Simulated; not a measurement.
Program: an electronic-structure code.

Input file:

```yaml
accuracy: low
crystal:
  lattice:
    - [4.914105, 2.83716, 3.788926]
    - [-4.914105, 2.83716, 3.788926]
    - [0.0, -5.67432, 3.788926]
  atoms:
    - { symbol: Li, position: [0.2555773, 0.28079643, 0.26778015] }
    - { symbol: Li, position: [0.71776102, 0.80106199, 0.72716573] }
    - { symbol: Sr, position: [0.58504366, 0.9203353, 0.2403299] }
    - { symbol: Sr, position: [0.25518636, 0.60565995, 0.89269814] }
    - { symbol: Sr, position: [0.88363246, 0.29612279, 0.5977429] }
    - { symbol: Sr, position: [0.39178089, 0.11774858, 0.74120348] }
    - { symbol: Sr, position: [0.72738794, 0.43172291, 0.09681834] }
    - { symbol: Sr, position: [0.08190564, 0.77758525, 0.40275383] }
    - { symbol: Ir, position: [0.00164752, 0.02107285, 0.01099671] }
    - { symbol: Ir, position: [0.48677498, 0.51611849, 0.50744162] }
    - { symbol: O, position: [0.26737735, 0.93946961, 0.06633831] }
    - { symbol: O, position: [0.12666763, 0.30479523, 0.93176718] }
    - { symbol: O, position: [0.98888451, 0.11896505, 0.2734457] }
    - { symbol: O, position: [0.414925, 0.58701753, 0.20774896] }
    - { symbol: O, position: [0.53461849, 0.24972752, 0.40622089] }
    - { symbol: O, position: [0.22142924, 0.41763128, 0.56375626] }
    - { symbol: O, position: [0.72831824, 0.06220322, 0.91299651] }
    - { symbol: O, position: [0.87426271, 0.75488963, 0.09619449] }
    - { symbol: O, position: [0.04359195, 0.90592257, 0.73271619] }
    - { symbol: O, position: [0.59266506, 0.44824761, 0.77910142] }
    - { symbol: O, position: [0.42600143, 0.78946337, 0.6080024] }
    - { symbol: O, position: [0.73516652, 0.62129613, 0.48470522] }
basis:
  ecutwfc: 420.0
kpoints:
  mp_grid: { grid: [1, 1, 1] }
hamiltonian:
  xc: pbe
scf:
  occupations: { method: fermi_dirac, width: 0.05 }
  lower_state_search: "off"
  max_iter: 54
md:
  timestep: 1.5
  n_steps: 25
  ensemble: nvt_langevin
  initial_velocities: maxwell_boltzmann
  seed: 981680
```

Run as:

```bash
$ dft run input.yaml --threads 1 --pin off --max-ram 3072MiB --backend cpu --events-out ev --progress --plain --runs-dir out
```

Does this input run?

The program refused the input.

```
Error: invalid value for `md.temperature`: is required — the nvt_* ensembles, npt_langevin and the maxwell_boltzmann velocity draw need a target temperature in K
```

The PBE dynamics run behind this (22 atoms in its input) lasted 0.02 s of wall time on one thread of Arm Neoverse V2. The host was shared, and the program was a development build.
